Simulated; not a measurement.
# FePt: pulling the crystal apart, part 2 of 2

The task, for FePt: open the crystal across a (0 0 1) plane.

DFT PBE, scalar-relativistic, plane waves, PAW. Earlier steps stand in the parts before.

### Step 4. d = 1.00 Å

Contents of input.yaml:

```yaml
crystal:
  lattice:
    - [-2.7288184736, 0.0, 0.0]
    - [0.0, -2.7288184736, 0.0]
    - [0.0, 0.0, 12.2991468781]
  atoms:
    - { symbol: Fe, position: [0.5, 0.5, 0.0765424841], spin: 3.28 }
    - { symbol: Fe, position: [0.5, 0.5, 0.3827736666], spin: 3.28 }
    - { symbol: Fe, position: [0.5, 0.5, 0.6890048492], spin: 3.28 }
    - { symbol: Pt, position: [1.0, 1.0, 0.8421204404], spin: 0.42 }
    - { symbol: Pt, position: [1.0, 1.0, 0.2296580753], spin: 0.42 }
    - { symbol: Pt, position: [1.0, 1.0, 0.5358892579], spin: 0.42 }
basis:
  ecutwfc: 420
kpoints:
  mp_grid: { grid: [21, 21, 6] }
hamiltonian:
  xc: pbe
scf:
  occupations: { method: gaussian, width: 0.15 }
output:
  forces: true
  stress: true
  eigenvalues: true
  populations: true
magnetization:
  spin_polarized: true
```

The run is started by

```bash
> dft run input.yaml --threads 2 --pin off --max-ram 5120MiB --backend cpu --events-out ev --progress --plain --runs-dir out
```

Output:

```text
Warning: RAYON_NUM_THREADS=2 ignored (pool sized by the plan → 2); use --threads N
Engine: dft, aarch64-unknown-linux-gnu
Pseudopotentials: kind: paw
Pseudopotential: Fe, paw, valence charge 16, recommended cutoff 420 eV (normal), Fe.paw
Pseudopotential: Pt, paw, valence charge 18, recommended cutoff 420 eV (normal), Pt.paw
Functional definition: PBE
  parameter kappa = 0.804
  parameter beta = 0.06672455060314922
  exchange = pbe_x(kappa = kappa, mu = beta*pi^2/3)
  correlation = pbe_c(beta = beta)
Crystal: 6 atoms, lattice volume = 91.585 Å³
Basis set: ecut = 420 eV, 1821 PW (Γ), exchange–correlation on 40×40×180 points (8 copies of the dense FFT grid, shifted against one another)
Bands: 68, of which v1, the nominal top of the filled ones, is band 51 counted from 1 (50 counted from 0)
Symmetry: 8 space group operations
Space group: P4mm (ITA 99), of the structure as read, at distance tolerance 4.5e-5 Å
Magnetic group: BNS 99.163 (UNI 823), of the structure as read, at distance tolerance 4.5e-5 Å
k-points: 264 of 2646 (time reversal used)
Non-local potential: Fe, projectors of the file, l = 0: 3, l = 1: 2, l = 2: 3, l = 3: 1
Non-local potential: Pt, projectors of the file, l = 0: 3, l = 1: 2, l = 2: 2, l = 3: 1
PAW form: soft (Blöchl's): semilocal exchange-correlation on the pseudo side does not see the compensation charge
PAW one-centre angular grid: Fe, 590 points (default); XC on 64 Gauss nodes
PAW one-centre angular grid: Pt, 590 points (default); XC on 64 Gauss nodes
Initial density: superposition of atomic densities (chi_scale 0.1, normalization cell)
Starting moments: Σ|m| = 11.1 μB on 6 of 6 sites
Initial wavefunctions: pseudopotential atomic-orbital guess
Functional: x = pbe(κ = 0.804, μ = 0.2195149727645171), c = pbe(β = 0.06672455060314922)
SCF iter   1: F=—  HF=-51010.313498 eV  |F-HF|=—  |Δ(HF+E_count)|=         —  Δρ=4.69e-2 (↑3.49e-2 ↓4.69e-2)  dr2=6.64e0  dr2_m=2.50e-1  M=10.155 μB ∫|m|=10.365 μB  β_m=0.30  ethr=3.10e-3  ⟨swp⟩=5.2  Hψ=112897  notcnv=0  defer=755
Mixer restart at iter 1: flushing history
preconditioner: auto → Kerker (q_TF=auto, 2.778 Å⁻¹)  [metal: Δε(μ)=0.001 eV  Ē_g=8.426 eV  σ=0.150 eV  W_gap=0.00  n_scr=38 (ndim 8)  ℏωp=28.5 eV  f_vac=0.000  D(μ)=4.99/eV (n_scr^D=48)]
spin=Collinear: Kerker preconditioning applied to the charge; magnetization (m = ρ↑ − ρ↓) channel mixes plain (no charge-response kernel on spin).
SCF iter   2: F=—  HF=-51010.308782 eV  |F-HF|=—  |Δ(HF+E_count)|=   4.72e-3  Δρ=3.34e-2 (↑2.49e-2 ↓3.34e-2)  dr2=4.03e0  dr2_m=1.32e-1  M=10.091 μB ∫|m|=10.371 μB  β_m=0.65  ethr=3.10e-3  ⟨swp⟩=2.0  Hψ=46662  notcnv=0  defer=3488
SCF iter   3: F=—  HF=-51010.843491 eV  |F-HF|=—  |Δ(HF+E_count)|=   5.35e-1  Δρ=1.21e-2 (↑1.21e-2 ↓8.39e-3)  dr2=3.45e-1  dr2_m=1.13e-2  M=9.910 μB ∫|m|=10.408 μB  β_m=0.62  ethr=3.10e-3  ⟨swp⟩=2.7  Hψ=56897  notcnv=0  defer=3490
SCF iter   4: F=—  HF=-51010.785630 eV  |F-HF|=—  |Δ(HF+E_count)|=   5.79e-2  Δρ=5.77e-3 (↑5.77e-3 ↓4.52e-3)  dr2=2.70e-1  dr2_m=2.18e-3  M=9.926 μB ∫|m|=10.451 μB  β_m=0.62  ethr=3.38e-4  ⟨swp⟩=2.1  Hψ=68410  notcnv=0  defer=3472
SCF iter   5: F=—  HF=-51010.771147 eV  |F-HF|=—  |Δ(HF+E_count)|=   1.45e-2  Δρ=4.58e-3 (↑1.28e-3 ↓4.58e-3)  dr2=2.25e-2  dr2_m=5.43e-3  M=9.960 μB ∫|m|=10.516 μB  β_m=0.81  ethr=2.65e-4  ⟨swp⟩=1.9  Hψ=40304  notcnv=0  defer=3472
SCF iter   6: F=—  HF=-51010.780250 eV  |F-HF|=—  |Δ(HF+E_count)|=   9.10e-3  Δρ=2.32e-3 (↑2.32e-3 ↓2.06e-3)  dr2=1.72e-2  dr2_m=3.75e-4  M=9.987 μB ∫|m|=10.548 μB  β_m=0.74  ethr=2.21e-5  ⟨swp⟩=2.0  Hψ=61718  notcnv=0  defer=3469
SCF iter   7: F=—  HF=-51010.777520 eV  |F-HF|=—  |Δ(HF+E_count)|=   2.73e-3  Δρ=1.63e-3 (↑1.05e-3 ↓1.63e-3)  dr2=5.53e-3  dr2_m=1.72e-4  M=9.984 μB ∫|m|=10.547 μB  β_m=0.64  ethr=1.69e-5  ⟨swp⟩=2.0  Hψ=66605  notcnv=0  defer=3469
SCF iter   8: F=—  HF=-51010.777482 eV  |F-HF|=—  |Δ(HF+E_count)|=   3.80e-5  Δρ=8.89e-4 (↑4.52e-4 ↓8.89e-4)  dr2=1.56e-3  dr2_m=6.85e-5  M=9.980 μB ∫|m|=10.543 μB  β_m=0.82  ethr=5.42e-6  ⟨swp⟩=1.9  Hψ=40419  notcnv=0  defer=3469
SCF iter   9: F=—  HF=-51010.777638 eV  |F-HF|=—  |Δ(HF+E_count)|=   1.55e-4  Δρ=1.88e-4 (↑9.97e-5 ↓1.88e-4)  dr2=1.88e-4  dr2_m=3.67e-6  M=9.977 μB ∫|m|=10.542 μB  β_m=0.90  ethr=1.53e-6  ⟨swp⟩=2.0  Hψ=43214  notcnv=0  defer=3469
SCF iter  10: F=—  HF=-51010.777630 eV  |F-HF|=—  |Δ(HF+E_count)|=   7.23e-6  Δρ=6.80e-5 (↑6.80e-5 ↓5.44e-5)  dr2=2.74e-5  dr2_m=2.35e-7  M=9.977 μB ∫|m|=10.542 μB  β_m=0.88  ethr=1.85e-7  ⟨swp⟩=1.9  Hψ=45567  notcnv=0  defer=3469
SCF iter  11: F=—  HF=-51010.777591 eV  |F-HF|=—  |Δ(HF+E_count)|=   3.91e-5  Δρ=6.04e-5 (↑6.04e-5 ↓5.72e-5)  dr2=1.39e-5  dr2_m=2.06e-7  M=9.977 μB ∫|m|=10.541 μB  β_m=0.67  ethr=2.69e-8  ⟨swp⟩=2.0  Hψ=55928  notcnv=0  defer=3469
SCF iter  12: F=—  HF=-51010.777590 eV  |F-HF|=—  |Δ(HF+E_count)|=   1.17e-6  Δρ=2.65e-5 (↑1.14e-5 ↓2.65e-5)  dr2=1.61e-6  dr2_m=1.08e-7  M=9.977 μB ∫|m|=10.541 μB  β_m=0.74  ethr=1.36e-8  ⟨swp⟩=2.0  Hψ=55133  notcnv=0  defer=3469
SCF iter  13: F=—  HF=-51010.777590 eV  |F-HF|=—  |Δ(HF+E_count)|=   1.42e-7  Δρ=2.15e-5 (↑1.28e-5 ↓2.15e-5)  dr2=1.45e-6  dr2_m=4.22e-8  M=9.977 μB ∫|m|=10.541 μB  β_m=0.76  ethr=1.58e-9  ⟨swp⟩=2.0  Hψ=55621  notcnv=0  defer=3469
SCF iter  14: F=—  HF=-51010.777590 eV  |F-HF|=—  |Δ(HF+E_count)|=   6.03e-8  Δρ=7.07e-6 (↑3.55e-6 ↓7.07e-6)  dr2=9.34e-8  dr2_m=1.07e-8  M=9.977 μB ∫|m|=10.541 μB  β_m=0.88  ethr=1.42e-9  ⟨swp⟩=1.9  Hψ=39801  notcnv=0  defer=3469
SCF iter  15: F=-51010.777590 eV  HF=-51010.777590 eV  |F-HF|=8.11e-8  |Δ(HF+E_count)|=   3.91e-8  Δρ=6.87e-6 (↑1.23e-6 ↓6.87e-6)  dr2=9.24e-8  dr2_m=1.08e-8  M=9.977 μB ∫|m|=10.541 μB  ethr=9.15e-11  ⟨swp⟩=8.2  Hψ=154669  notcnv=0
SCF 1 converged in 15 iterations: F = -51010.777590 eV  dr2 = 9.24e-8
SCF converged after 15 iterations
Magnetization: 9.9768 μB (55.9884 up, 46.0116 down)
Absolute magnetization: 10.5434 μB (∫|ρ↑−ρ↓|, with the PAW one-centre terms)
Spin contamination: 0.3235 ħ² per cell (⟨S²⟩ above its minimum at these occupations)
Per-site moments (μB) at R_I (Å): [(3.116433714139974, 1.112193177444735), (2.9779932237508286, 1.1121931777990886), (3.0063342791946193, 1.112193177444735), (0.30446868967771207, 1.112193177444735), (0.38588903740916036, 1.112193177444735), (0.3797339520045388, 1.1121931777990886)]
Free energy (F): -51010.777590 eV
Harris-Foulkes:  -51010.777590 eV  (|F-HF|=8.11e-8)
Internal energy: -51010.726150 eV  (E = F + TS)
E sigma→0 (E₀):  -51010.751870 eV
Entropy (-TS):   -0.051440 eV (-8.573 meV/atom)
Fermi energy:    18.115995 eV
--- Per-component energies (eV) ---
  E_band       = -1335.033735
  E_kinetic    = 2944.271287
  E_local      = -13247.072996  (includes V_loc(G=0)·N_el)
  E_nonlocal   = 1269.617350
  E_hartree    = 5413.433241
  E_xc         = -1132.667819
  E_vxc        = -1355.236865  (∫ρ·V_xc dr)
  E_paw        = -32468.110943  (= ΣΔE_a)
  E_vpaw       = -1773.476050  (= ΣTr[D̂ρ^β])
  E_aug_tail   = 0.003262  (compensation charges beyond the density's cutoff)
  E_ewald      = -13790.199532
  E_smearing   = -0.051440  (= −TS)
  E_closure    = 0.000000  (closes the sum)
  Σ components = -51010.777590   (vs F -51010.777590, Δ=0.00e0)
--- Forces (eV/Å), atoms counted from 1 ---
  atom   1  Fe    -0.00000000     0.00000000    -0.92932004
  atom   2  Fe     0.00000000     0.00000000     0.02906312
  atom   3  Fe     0.00000000     0.00000000     0.65992472
  atom   4  Pt     0.00000000     0.00000000     0.55471219
  atom   5  Pt    -0.00000000    -0.00000000    -0.27391143
  atom   6  Pt    -0.00000000    -0.00000000    -0.04039190
  max |Σ_I F_I| component: 7.67e-5 eV/Å
--- Stress (GPa, compression-positive) ---
       -3.798703      -0.000000       0.000000
       -0.000000      -3.798703      -0.000000
        0.000000      -0.000000      -8.828633
  P = ⅓ Tr σ = -5.4753 GPa (-54.753 kbar)
--- Band table (eV; the first three rows and the last of 528) ---
  k-point 0 ↑: bands = ["-80.5626", "-80.4890", "-79.8997", "-70.8213", "-70.7668", "-70.7490", "-37.1113", "-36.9555", "-36.9510", "-36.6894", "-36.6894", "-36.6807", "-36.6807", "-36.6591", "-36.6591", "-34.7943", "-34.7063", "-34.6677", "-34.6677", "-34.6047", "-34.6047", "-34.1117", "-34.0033", "-34.0033", "8.8634", "9.7322", "10.6599", "11.9806", "12.1106", "12.3255", "12.3861", "12.6581", "13.0240", "14.6623", "14.8283", "14.8283", "14.8701", "15.0321", "15.1075", "15.1984", "15.1984", "15.6570", "15.6570", "15.7267", "15.9910", "16.0576", "16.1591", "16.2368", "16.2411", "16.3824", "16.5424", "16.5424", "17.1007", "17.1007", "17.3672", "17.5140", "17.6403", "17.6403", "18.0295", "19.6455", "23.3743", "29.9576", "30.1283", "30.1283", "31.3115", "31.8618", "31.8618", "32.9055"]
  k-point 1 ↑: bands = ["-80.5626", "-80.4890", "-79.8997", "-70.8213", "-70.7668", "-70.7490", "-37.1113", "-36.9555", "-36.9510", "-36.6894", "-36.6894", "-36.6807", "-36.6807", "-36.6591", "-36.6591", "-34.7943", "-34.7063", "-34.6677", "-34.6677", "-34.6047", "-34.6047", "-34.1117", "-34.0033", "-34.0033", "8.8743", "9.6921", "10.7042", "11.9814", "12.1110", "12.3246", "12.3946", "12.6406", "13.0247", "14.6559", "14.8306", "14.8306", "14.8804", "15.0007", "15.1033", "15.1884", "15.1884", "15.6735", "15.6735", "15.7348", "15.8230", "16.0579", "16.0849", "16.1583", "16.2416", "16.5163", "16.5163", "16.8459", "17.1287", "17.1287", "17.3670", "17.5142", "17.6295", "17.6295", "18.0295", "19.4272", "23.5392", "29.5183", "30.1656", "30.1656", "31.6672", "31.6672", "31.7910", "33.1705"]
  k-point 2 ↑: bands = ["-80.5626", "-80.4890", "-79.8997", "-70.8213", "-70.7668", "-70.7490", "-37.1113", "-36.9555", "-36.9510", "-36.6894", "-36.6894", "-36.6807", "-36.6807", "-36.6591", "-36.6591", "-34.7944", "-34.7063", "-34.6677", "-34.6677", "-34.6047", "-34.6047", "-34.1117", "-34.0033", "-34.0033", "8.8980", "9.6169", "10.7867", "11.9828", "12.1119", "12.3230", "12.4200", "12.5960", "13.0261", "14.6442", "14.8356", "14.8356", "14.9007", "14.9308", "15.0940", "15.1694", "15.1694", "15.6185", "15.7065", "15.7065", "15.7528", "16.0585", "16.0620", "16.1567", "16.2427", "16.4671", "16.4671", "17.1832", "17.1832", "17.3666", "17.4816", "17.5146", "17.6050", "17.6050", "18.0295", "18.8967", "23.8620", "28.9229", "30.2555", "30.2555", "31.3692", "31.3692", "32.4971", "33.6719"]
  k-point 263 ↓: bands = ["-80.2887", "-80.2185", "-79.6841", "-67.3111", "-67.2942", "-67.2501", "-34.6438", "-34.6436", "-34.5849", "-34.5848", "-34.4347", "-34.3527", "-34.0604", "-34.0602", "-33.7941", "-33.4772", "-33.4553", "-33.4553", "-33.4513", "-33.4360", "-33.4359", "-33.4341", "-33.3907", "-33.3907", "11.8565", "12.1243", "12.9822", "13.2805", "13.2827", "13.4228", "13.4330", "13.7903", "14.3459", "14.3570", "14.5684", "16.0886", "16.9836", "17.0285", "17.1647", "18.0242", "18.0627", "18.6688", "18.8291", "18.8885", "18.9747", "19.0217", "19.0711", "19.0740", "19.4129", "19.5124", "19.6322", "19.8297", "19.8544", "19.8792", "21.0704", "21.3268", "22.0815", "22.3192", "24.7705", "25.2033", "25.7239", "26.3381", "26.5298", "26.6026", "26.8105", "27.1011", "27.5065", "27.7280"]
--- Löwdin populations: 6 sites ---
  site symbol       q [e]    m [muB]
     0     Fe     15.5667     3.1277
     1     Fe     15.5842     2.9718
     2     Fe     15.5407     3.0014
     3     Pt     18.0844     0.3239
     4     Pt     18.0469     0.4275
     5     Pt     18.0393     0.4110
  spilling = 0.011155 (of n_electrons = 102.000000)
```

Run time: 5.1 min. Hardware: 2 threads of Arm Neoverse V2, shared host; peak memory 2.1 GiB.

By site:

```csv
atom,moment in the atom's sphere (μB),Löwdin electrons
Fe1,3.12,15.57
Fe2,2.98,15.58
Fe3,3.01,15.54
Pt4,0.30,18.08
Pt5,0.39,18.05
Pt6,0.38,18.04
```

The Löwdin counts miss 1.14 of the 102 electrons, which the atomic orbitals do not span, so they are no charges.

### Step 5. Point d = 3.00 Å

Contents of input.yaml:

```yaml
crystal:
  lattice:
    - [-2.7288184736, 0.0, 0.0]
    - [0.0, -2.7288184736, 0.0]
    - [0.0, 0.0, 14.2991468781]
  atoms:
    - { symbol: Fe, position: [0.5, 0.5, 0.0658366028], spin: 3.28 }
    - { symbol: Fe, position: [0.5, 0.5, 0.3292356941], spin: 3.28 }
    - { symbol: Fe, position: [0.5, 0.5, 0.5926347853], spin: 3.28 }
    - { symbol: Pt, position: [1.0, 1.0, 0.7243343309], spin: 0.42 }
    - { symbol: Pt, position: [1.0, 1.0, 0.1975361484], spin: 0.42 }
    - { symbol: Pt, position: [1.0, 1.0, 0.4609352397], spin: 0.42 }
basis:
  ecutwfc: 420
kpoints:
  mp_grid: { grid: [21, 21, 6] }
hamiltonian:
  xc: pbe
scf:
  occupations: { method: gaussian, width: 0.15 }
output:
  forces: true
  stress: true
  eigenvalues: true
  populations: true
magnetization:
  spin_polarized: true
```

The run is started by

```bash
> dft run input.yaml --threads 2 --pin off --max-ram 5120MiB --backend cpu --events-out ev --progress --plain --runs-dir out
```

Output, shortened:

```text
Warning: RAYON_NUM_THREADS=2 ignored (pool sized by the plan → 2); use --threads N
[...]
[... 4 set-up lines as earlier in the session ...]
[...]
Crystal: 6 atoms, lattice volume = 106.478 Å³
Basis set: ecut = 420 eV, 2115 PW (Γ), exchange–correlation on 40×40×192 points (8 copies of the dense FFT grid, shifted against one another)
Bands: 68, of which v1, the nominal top of the filled ones, is band 51 counted from 1 (50 counted from 0)
[... 1 set-up line as earlier in the session ...]
Space group: P4mm (ITA 99), of the structure as read, at distance tolerance 4.7e-5 Å
Magnetic group: BNS 99.163 (UNI 823), of the structure as read, at distance tolerance 4.7e-5 Å
k-points: 264 of 2646 (time reversal used)
[...]
Entropy (-TS):   -0.057296 eV (-9.549 meV/atom)
Fermi energy:    14.969742 eV
[...]
--- Forces (eV/Å), atoms counted from 1 ---
  atom   1  Fe    -0.00000000     0.00000000     0.24064565
  atom   2  Fe    -0.00000000     0.00000000     0.06057433
  atom   3  Fe    -0.00000000     0.00000000     0.66678063
  atom   4  Pt     0.00000000     0.00000000    -0.54475742
  atom   5  Pt    -0.00000000     0.00000000    -0.32484500
  atom   6  Pt     0.00000000     0.00000000    -0.09835874
[...]
--- Stress (GPa, compression-positive) ---
       -3.836793       0.000000      -0.000000
        0.000000      -3.836793       0.000000
       -0.000000       0.000000      -2.989522
  P = ⅓ Tr σ = -3.5544 GPa (-35.544 kbar)
--- Band table (eV; the first three rows and the last of 528) ---
[...]
--- Löwdin populations: 6 sites ---
  site symbol       q [e]    m [muB]
     0     Fe     15.6325     3.1244
     1     Fe     15.5840     2.9654
     2     Fe     15.5031     3.0799
     3     Pt     18.1040     0.3729
     4     Pt     18.0523     0.4228
     5     Pt     18.0413     0.4163
  spilling = 0.010616 (of n_electrons = 102.000000)
```

Run time: 7 min. Hardware: 2 threads of Arm Neoverse V2, shared host; peak memory 2.4 GiB.

### Step 6. All points together

```csv
point,energy above the reference (meV/cell),pressure (GPa),largest force (eV/Å)
d = 1.00 Å,1123.0,-5.5,0.93
d = 3.00 Å,2026.8,-3.6,0.67
```

### Step 7. Results

What follows sums up all 2 parts.

| quantity | value |
| --- | --- |
| points finished | 2 |
| costliest of them | 2026.8 meV/cell at d = 3.00 Å |

**Reading.** No fit is made from so few points. Spin-orbit coupling is left out for Pt.
